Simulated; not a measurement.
# WHO2 (doublet): PBE, r2SCAN, PBE0, B3LYP, wB97M-V, B2PLYP, RPA-PBE over vertical spin and charge gaps, def2-SVP

How well do these functionals follow the top wave-function level for WHO2 (doublet) over vertical spin and charge gaps?

Method: def2-SVP, all electrons in the functionals, frozen cores in the correlation of double hybrids and RPA; program: unnamed code, Gaussian basis.

The runs, in order: PBE, r2SCAN, PBE0, B3LYP, wB97M-V, B2PLYP, RPA-PBE, at charge 0, doublet; charge 0, quartet; charge 1, singlet; charge 1, triplet.

5 further runs of the same task are left out: 5 set aside as unsound or not needed.

## (1) The geometry

The geometry is a PBE0/def2-TZVP stationary point (not a proven minimum). No spin-orbit coupling is included. Elements past krypton take def2 core potentials.

4 atoms, charge 0, spin multiplicity 2.

Atoms are counted from 1 here; the program's logs count them from 0.

Bond lengths: W1–O2 1.695 Å, W1–O3 1.695 Å, W1–H4 1.734 Å. Angles: O2–W1–O3 110.3°, O2–W1–H4 109.2°, O3–W1–H4 109.2°.

No dispersion term is added; wB97M-V holds VV10 nonlocal correlation. B3LYP takes the VWN-RPA correlation.

The geometry shown and the zero of energy belong to the point charge 0, doublet. The yardstick, UCCSD(T), and other wave-function levels (R restricted, U unrestricted, valence and pair active spaces) come from earlier runs.

## (2) PBE, charge 0, doublet

Contents of in.yaml:

```yaml
crystal:
  periodic: [false, false, false]
  atoms:
    - {symbol: W, position_ang: [-0.025378, -0.136044, 0.000000]}
    - {symbol: O, position_ang: [0.106614, 0.823088, -1.391507]}
    - {symbol: O, position_ang: [0.106615, 0.823089, 1.391506]}
    - {symbol: H, position_ang: [1.244116, -1.317009, 0.000000]}
basis:
  gaussian: {orbitals: def2-SVP}
magnetization: {spin_polarized: true, initial_magnetization: 1}
hamiltonian: {xc: {name: PBE}}
output: {orbitals: {seedname: orbitals}}
```

Command:

```bash
> dft run in.yaml --threads 1 --pin off --events-out ev --progress --plain --max-ram 4096MiB --backend cpu
```

The program printed, shortened:

```text
Functional definition: PBE
  name "PBE"
  cite "Perdew, Burke & Ernzerhof, Phys. Rev. Lett. 77, 3865 (1996) doi:10.1103/PhysRevLett.77.3865"
  parent pbe
[...]
651 factors; their error is unknown
[...]
mean field -5930.94610038 eV, -217.9582490492 hartree, gradient 4.0e-5 eV, S^2 0.753713; 0 other end points of the search recorded, 0 dependent functions left out
reference -5930.94615252 eV, -217.9582509653 hartree; 16, 15 occupied and 49, 50 virtual orbitals, 651 factors
Total energy: -5930.94615252 eV, -217.9582509653 hartree
```

Wall time 1.7 s (1 thread of AMD EPYC 7R13, shared host).

From the report: ⟨S²⟩ of the determinant 0.754 (pure doublet: 0.75).

## (3) PBE, charge 0, quartet

Changes to in.yaml since step 2:

```diff
@@ -9,3 +9,3 @@
   gaussian: {orbitals: def2-SVP}
-magnetization: {spin_polarized: true, initial_magnetization: 1}
+magnetization: {spin_polarized: true, initial_magnetization: 3}
 hamiltonian: {xc: {name: PBE}}
```

Launched as before.

The program printed, shortened:

```text
Functional definition: PBE
  name "PBE"
  cite "Perdew, Burke & Ernzerhof, Phys. Rev. Lett. 77, 3865 (1996) doi:10.1103/PhysRevLett.77.3865"
  parent pbe
[...]
651 factors; their error is unknown
[...]
mean field -5927.13131497 eV, -217.8180582712 hartree, gradient 4.5e-6 eV, S^2 3.755491; 12 other end points of the search recorded, 0 dependent functions left out
reference -5927.13136615 eV, -217.8180601522 hartree; 17, 14 occupied and 48, 51 virtual orbitals, 651 factors
Total energy: -5927.13136615 eV, -217.8180601522 hartree
```

It took 19 s on 1 thread of AMD EPYC 7R13, shared host.

From the report: ⟨S²⟩ of the determinant 3.755 (pure quartet: 3.75).

From charge 0, doublet: +3.815 eV.

## (4) PBE, charge 1, singlet

Changes to in.yaml since step 3:

```diff
@@ -9,3 +9,4 @@
   gaussian: {orbitals: def2-SVP}
-magnetization: {spin_polarized: true, initial_magnetization: 3}
+total_charge: 1
+magnetization: {spin_polarized: true, initial_magnetization: 0}
 hamiltonian: {xc: {name: PBE}}
```

The command is unchanged.

The program printed, shortened:

```text
Functional definition: PBE
  name "PBE"
  cite "Perdew, Burke & Ernzerhof, Phys. Rev. Lett. 77, 3865 (1996) doi:10.1103/PhysRevLett.77.3865"
  parent pbe
[...]
651 factors; their error is unknown
[...]
mean field -5921.96462075 eV, -217.6281857607 hartree, gradient 5.7e-5 eV, S^2 0.000000; 0 other end points of the search recorded, 0 dependent functions left out
reference -5921.96468018 eV, -217.6281879447 hartree; 15, 15 occupied and 50, 50 virtual orbitals, 651 factors
Total energy: -5921.96468018 eV, -217.6281879447 hartree
```

Run time: 1.7 s. Hardware: 1 thread of AMD EPYC 7R13, shared host.

From the report: ⟨S²⟩ of the determinant 0.000 (pure singlet: 0.00).

From charge 0, doublet: +8.981 eV.

## (5) PBE, charge 1, triplet

Changes to in.yaml since step 4:

```diff
@@ -10,3 +10,3 @@
 total_charge: 1
-magnetization: {spin_polarized: true, initial_magnetization: 0}
+magnetization: {spin_polarized: true, initial_magnetization: 2}
 hamiltonian: {xc: {name: PBE}}
```

Launched as before.

The program printed, shortened:

```text
Functional definition: PBE
  name "PBE"
  cite "Perdew, Burke & Ernzerhof, Phys. Rev. Lett. 77, 3865 (1996) doi:10.1103/PhysRevLett.77.3865"
  parent pbe
[...]
651 factors; their error is unknown
[...]
mean field -5919.56933725 eV, -217.5401607156 hartree, gradient 1.6e-5 eV, S^2 2.007059; 12 other end points of the search recorded, 0 dependent functions left out
reference -5919.56939433 eV, -217.5401628133 hartree; 16, 14 occupied and 49, 51 virtual orbitals, 651 factors
Total energy: -5919.56939433 eV, -217.5401628133 hartree
```

Wall time 17 s (1 thread of AMD EPYC 7R13, shared host).

From the report: ⟨S²⟩ of the determinant 2.007 (pure triplet: 2.00).

From charge 0, doublet: +11.377 eV.

## (6) r2SCAN, charge 0, doublet

Changes to in.yaml since step 5:

```diff
@@ -9,5 +9,4 @@
   gaussian: {orbitals: def2-SVP}
-total_charge: 1
-magnetization: {spin_polarized: true, initial_magnetization: 2}
-hamiltonian: {xc: {name: PBE}}
-output: {orbitals: {seedname: orbitals}}
+magnetization: {spin_polarized: true, initial_magnetization: 1}
+hamiltonian: {xc: {name: r2SCAN}}
+output: {forces: true}
```

Launched as before.

The program printed:

```text
Functional definition: r2SCAN
  name "r2SCAN"
  cite "Furness, Kaplan, Ning, Perdew & Sun, J. Phys. Chem. Lett. 11, 8208 (2020) doi:10.1021/acs.jpclett.0c02405"
  cite "Furness, Kaplan, Ning, Perdew & Sun, J. Phys. Chem. Lett. 11, 9248 (2020) doi:10.1021/acs.jpclett.0c03077"
  parent r2scan
  parameter k0 = 0.174
  parameter k1 = 0.065
  parameter a1 = 4.9479
  exchange = r2scan_x(k0 = k0, k1 = k1, a1 = a1)
  correlation = r2scan_c
651 factors; their error is unknown
mean field evaluation 1: about -5919.0578 eV, gradient 6.0e1 eV
mean field evaluation 2: about -5647.1968 eV, gradient 2.2e2 eV
mean field evaluation 4: about -5932.3480 eV, gradient 8.0e0 eV
mean field evaluation 8: about -5932.6708 eV, gradient 7.3e-2 eV
mean field evaluation 16: about -5932.6442 eV, gradient 1.2e-3 eV
mean field -5932.64421250 eV, -218.0206535188 hartree, gradient 3.4e-5 eV, S^2 0.755387; 0 other end points of the search recorded, 0 dependent functions left out
the calculation of the forces begins
reference -5932.64424261 eV, -218.0206546253 hartree; 16, 15 occupied and 49, 50 virtual orbitals, 651 factors
Total energy: -5932.64424261 eV, -218.0206546253 hartree
Atom 0 at    -0.025378    -0.136044     0.000000 Å, force    -0.145802    -1.073500    -0.000000 eV/Å
Atom 1 at     0.106614     0.823088    -1.391507 Å, force     0.084657     0.515441    -0.629271 eV/Å
Atom 2 at     0.106615     0.823089     1.391506 Å, force     0.084657     0.515441     0.629271 eV/Å
Atom 3 at     1.244116    -1.317009     0.000000 Å, force    -0.023513     0.042617    -0.000000 eV/Å
Dipole moment:    -0.337207    -0.638384    -0.000000 e Å
```

It took 6 s on 1 thread of AMD EPYC 7R13, shared host.

From the report: ⟨S²⟩ of the determinant 0.755 (pure doublet: 0.75).

## (7) r2SCAN, charge 0, quartet

Changes to in.yaml since step 6:

```diff
@@ -9,3 +9,3 @@
   gaussian: {orbitals: def2-SVP}
-magnetization: {spin_polarized: true, initial_magnetization: 1}
+magnetization: {spin_polarized: true, initial_magnetization: 3}
 hamiltonian: {xc: {name: r2SCAN}}
```

Same command.

The program printed:

```text
Functional definition: r2SCAN
  name "r2SCAN"
  cite "Furness, Kaplan, Ning, Perdew & Sun, J. Phys. Chem. Lett. 11, 8208 (2020) doi:10.1021/acs.jpclett.0c02405"
  cite "Furness, Kaplan, Ning, Perdew & Sun, J. Phys. Chem. Lett. 11, 9248 (2020) doi:10.1021/acs.jpclett.0c03077"
  parent r2scan
  parameter k0 = 0.174
  parameter k1 = 0.065
  parameter a1 = 4.9479
  exchange = r2scan_x(k0 = k0, k1 = k1, a1 = a1)
  correlation = r2scan_c
651 factors; their error is unknown
mean field evaluation 1: about -5914.6606 eV, gradient 5.9e1 eV
mean field evaluation 2: about -5668.4766 eV, gradient 2.2e2 eV
mean field evaluation 4: about -5925.4702 eV, gradient 2.0e1 eV
mean field evaluation 8: about -5928.9750 eV, gradient 7.1e-1 eV
mean field evaluation 16: about -5928.9531 eV, gradient 1.6e-3 eV
mean field evaluation 32: about -5928.4139 eV, gradient 1.6e0 eV
mean field evaluation 64: about -5927.6298 eV, gradient 5.9e0 eV
mean field evaluation 96: about -5927.5087 eV, gradient 9.0e-1 eV
mean field evaluation 128: about -5927.8867 eV, gradient 3.8e-1 eV
mean field -5928.95305160 eV, -217.8850058574 hartree, gradient 4.2e-6 eV, S^2 3.764497; 14 other end points of the search recorded, 0 dependent functions left out
the calculation of the forces begins
reference -5928.95308170 eV, -217.8850069637 hartree; 17, 14 occupied and 48, 51 virtual orbitals, 651 factors
Total energy: -5928.95308170 eV, -217.8850069637 hartree
Atom 0 at    -0.025378    -0.136044     0.000000 Å, force     0.170606    -3.779109     0.000000 eV/Å
Atom 1 at     0.106614     0.823088    -1.391507 Å, force     0.049863     1.926438    -4.498674 eV/Å
Atom 2 at     0.106615     0.823089     1.391506 Å, force     0.049863     1.926438     4.498674 eV/Å
Atom 3 at     1.244116    -1.317009     0.000000 Å, force    -0.270332    -0.073767    -0.000000 eV/Å
Dipole moment:    -0.193410    -0.021359     0.000000 e Å
```

Wall time 29 s (1 thread of AMD EPYC 7R13, shared host).

From the report: ⟨S²⟩ of the determinant 3.764 (pure quartet: 3.75).

From charge 0, doublet: +3.691 eV.

## (8) r2SCAN, charge 1, singlet

Changes to in.yaml since step 7:

```diff
@@ -9,3 +9,4 @@
   gaussian: {orbitals: def2-SVP}
-magnetization: {spin_polarized: true, initial_magnetization: 3}
+total_charge: 1
+magnetization: {spin_polarized: true, initial_magnetization: 0}
 hamiltonian: {xc: {name: r2SCAN}}
```

The command is unchanged.

The program printed, shortened:

```text
Functional definition: r2SCAN
  name "r2SCAN"
  cite "Furness, Kaplan, Ning, Perdew & Sun, J. Phys. Chem. Lett. 11, 8208 (2020) doi:10.1021/acs.jpclett.0c02405"
  cite "Furness, Kaplan, Ning, Perdew & Sun, J. Phys. Chem. Lett. 11, 9248 (2020) doi:10.1021/acs.jpclett.0c03077"
  parent r2scan
[...]
651 factors; their error is unknown
[...]
Total energy: -5923.39921824 eV, -217.6809062460 hartree
Atom 0 at    -0.025378    -0.136044     0.000000 Å, force    -1.809351    -0.588291     0.000000 eV/Å
Atom 1 at     0.106614     0.823088    -1.391507 Å, force     0.745377    -0.134834     1.240938 eV/Å
Atom 2 at     0.106615     0.823089     1.391506 Å, force     0.745377    -0.134834    -1.240938 eV/Å
Atom 3 at     1.244116    -1.317009     0.000000 Å, force     0.318597     0.857958     0.000000 eV/Å
Dipole moment:    -0.499609    -0.744453    -0.000000 e Å
```

It took 4.3 s on 1 thread of AMD EPYC 7R13, shared host.

From the report: ⟨S²⟩ of the determinant 0.000 (pure singlet: 0.00).

From charge 0, doublet: +9.245 eV.

## (9) r2SCAN, charge 1, triplet

Changes to in.yaml since step 8:

```diff
@@ -10,4 +10,3 @@
 total_charge: 1
-magnetization: {spin_polarized: true, initial_magnetization: 0}
+magnetization: {spin_polarized: true, initial_magnetization: 2}
 hamiltonian: {xc: {name: r2SCAN}}
-output: {forces: true}
```

Same command.

The program printed, shortened:

```text
Functional definition: r2SCAN
  name "r2SCAN"
  cite "Furness, Kaplan, Ning, Perdew & Sun, J. Phys. Chem. Lett. 11, 8208 (2020) doi:10.1021/acs.jpclett.0c02405"
  cite "Furness, Kaplan, Ning, Perdew & Sun, J. Phys. Chem. Lett. 11, 9248 (2020) doi:10.1021/acs.jpclett.0c03077"
  parent r2scan
[...]
651 factors; their error is unknown
[...]
mean field -5921.23039863 eV, -217.6012035955 hartree, gradient 9.1e-6 eV, S^2 2.027423; 7 other end points of the search recorded, 0 dependent functions left out
reference -5921.23042765 eV, -217.6012046620 hartree; 16, 14 occupied and 49, 51 virtual orbitals, 651 factors
Total energy: -5921.23042765 eV, -217.6012046620 hartree
```

Wall time 20 s (1 thread of AMD EPYC 7R13, shared host).

From the report: ⟨S²⟩ of the determinant 2.027 (pure triplet: 2.00).

From charge 0, doublet: +11.414 eV.

## (10) PBE0, charge 0, doublet

Changes to in.yaml since step 9:

```diff
@@ -9,4 +9,4 @@
   gaussian: {orbitals: def2-SVP}
-total_charge: 1
-magnetization: {spin_polarized: true, initial_magnetization: 2}
-hamiltonian: {xc: {name: r2SCAN}}
+magnetization: {spin_polarized: true, initial_magnetization: 1}
+hamiltonian: {xc: {name: PBE0}}
+output: {forces: true, orbitals: {seedname: orbitals}}
```

Launched as before.

The program printed:

```text
Functional definition: PBE0
  name "PBE0"
  cite "Adamo & Barone, J. Chem. Phys. 110, 6158 (1999) doi:10.1063/1.478522"
  cite "Perdew, Burke & Ernzerhof, Phys. Rev. Lett. 77, 3865 (1996) doi:10.1103/PhysRevLett.77.3865"
  parent pbe
  parameter a = 0.25
  parameter kappa = 0.804
  parameter beta = 0.06672455060314922
  exchange = (1 - a)*pbe_x(kappa = kappa, mu = beta*pi^2/3) + a*exact_x
  correlation = pbe_c(beta = beta)
622 factors; integrals over basis functions are off by at most 1.2e-3 eV
mean field evaluation 1: about -5915.9142 eV, gradient 5.8e1 eV
mean field evaluation 2: about -5703.1712 eV, gradient 2.1e2 eV
mean field evaluation 4: about -5928.4079 eV, gradient 4.4e0 eV
mean field evaluation 8: about -5928.6160 eV, gradient 5.4e-1 eV
mean field evaluation 16: about -5928.6202 eV, gradient 3.3e-3 eV
mean field evaluation 32: about -5928.6202 eV, gradient 1.4e-5 eV
mean field -5928.62019373 eV, -217.8727735563 hartree, gradient 1.4e-5 eV, S^2 0.755245; 2 other end points of the search recorded, 0 dependent functions left out
the calculation of the forces begins
reference -5928.62023384 eV, -217.8727750305 hartree; 16, 15 occupied and 49, 50 virtual orbitals, 622 factors
Total energy: -5928.62023384 eV, -217.8727750305 hartree
Atom 0 at    -0.025378    -0.136044     0.000000 Å, force     0.037518    -0.256434    -0.000000 eV/Å
Atom 1 at     0.106614     0.823088    -1.391507 Å, force     0.014006     0.097270    -0.103082 eV/Å
Atom 2 at     0.106615     0.823089     1.391506 Å, force     0.014006     0.097270     0.103082 eV/Å
Atom 3 at     1.244116    -1.317009     0.000000 Å, force    -0.065530     0.061894     0.000000 eV/Å
Dipole moment:    -0.353402    -0.680500     0.000000 e Å
```

It took 3.5 s on 1 thread of AMD EPYC 7R13, shared host.

From the report: ⟨S²⟩ of the determinant 0.755 (pure doublet: 0.75).

## (11) PBE0, charge 0, quartet

Changes to in.yaml since step 10:

```diff
@@ -9,3 +9,3 @@
   gaussian: {orbitals: def2-SVP}
-magnetization: {spin_polarized: true, initial_magnetization: 1}
+magnetization: {spin_polarized: true, initial_magnetization: 3}
 hamiltonian: {xc: {name: PBE0}}
```

Launched as before.

The program printed:

```text
Functional definition: PBE0
  name "PBE0"
  cite "Adamo & Barone, J. Chem. Phys. 110, 6158 (1999) doi:10.1063/1.478522"
  cite "Perdew, Burke & Ernzerhof, Phys. Rev. Lett. 77, 3865 (1996) doi:10.1103/PhysRevLett.77.3865"
  parent pbe
  parameter a = 0.25
  parameter kappa = 0.804
  parameter beta = 0.06672455060314922
  exchange = (1 - a)*pbe_x(kappa = kappa, mu = beta*pi^2/3) + a*exact_x
  correlation = pbe_c(beta = beta)
622 factors; integrals over basis functions are off by at most 1.2e-3 eV
mean field evaluation 1: about -5911.6651 eV, gradient 5.6e1 eV
mean field evaluation 2: about -5741.6989 eV, gradient 2.0e2 eV
mean field evaluation 4: about -5923.9833 eV, gradient 1.4e1 eV
mean field evaluation 8: about -5924.8444 eV, gradient 2.0e-1 eV
mean field evaluation 16: about -5924.9675 eV, gradient 6.6e-3 eV
mean field evaluation 32: about -5924.3169 eV, gradient 9.3e-3 eV
mean field -5924.96746144 eV, -217.7385381206 hartree, gradient 3.4e-5 eV, S^2 3.770795; 5 other end points of the search recorded, 0 dependent functions left out
the calculation of the forces begins
reference -5924.96750080 eV, -217.7385395671 hartree; 17, 14 occupied and 48, 51 virtual orbitals, 622 factors
Total energy: -5924.96750080 eV, -217.7385395671 hartree
Atom 0 at    -0.025378    -0.136044     0.000000 Å, force     0.281472    -3.383617    -0.000000 eV/Å
Atom 1 at     0.106614     0.823088    -1.391507 Å, force     0.008680     1.725670    -4.088876 eV/Å
Atom 2 at     0.106615     0.823089     1.391506 Å, force     0.008680     1.725670     4.088876 eV/Å
Atom 3 at     1.244116    -1.317009     0.000000 Å, force    -0.298831    -0.067723     0.000000 eV/Å
Dipole moment:    -0.209740    -0.063856     0.000000 e Å
```

Wall time 8.5 s (1 thread of AMD EPYC 7R13, shared host).

From the report: ⟨S²⟩ of the determinant 3.771 (pure quartet: 3.75).

From charge 0, doublet: +3.653 eV.

## (12) PBE0, charge 1, singlet

Changes to in.yaml since step 11:

```diff
@@ -9,3 +9,4 @@
   gaussian: {orbitals: def2-SVP}
-magnetization: {spin_polarized: true, initial_magnetization: 3}
+total_charge: 1
+magnetization: {spin_polarized: true, initial_magnetization: 0}
 hamiltonian: {xc: {name: PBE0}}
```

Launched as before.

The program printed, shortened:

```text
Functional definition: PBE0
  name "PBE0"
  cite "Adamo & Barone, J. Chem. Phys. 110, 6158 (1999) doi:10.1063/1.478522"
  cite "Perdew, Burke & Ernzerhof, Phys. Rev. Lett. 77, 3865 (1996) doi:10.1103/PhysRevLett.77.3865"
  parent pbe
[...]
622 factors; integrals over basis functions are off by at most 1.2e-3 eV
[...]
Total energy: -5919.32298762 eV, -217.5311075338 hartree
Atom 0 at    -0.025378    -0.136044     0.000000 Å, force    -1.614011     0.358101    -0.000000 eV/Å
Atom 1 at     0.106614     0.823088    -1.391507 Å, force     0.667077    -0.617027     1.886961 eV/Å
Atom 2 at     0.106615     0.823089     1.391506 Å, force     0.667077    -0.617027    -1.886961 eV/Å
Atom 3 at     1.244116    -1.317009     0.000000 Å, force     0.279857     0.875952     0.000000 eV/Å
Dipole moment:    -0.501654    -0.777680     0.000000 e Å
```

Run time: 3 s. Hardware: 1 thread of AMD EPYC 7R13, shared host.

From the report: ⟨S²⟩ of the determinant 0.000 (pure singlet: 0.00).

From charge 0, doublet: +9.297 eV.

(Continued in part 2 of 3.)
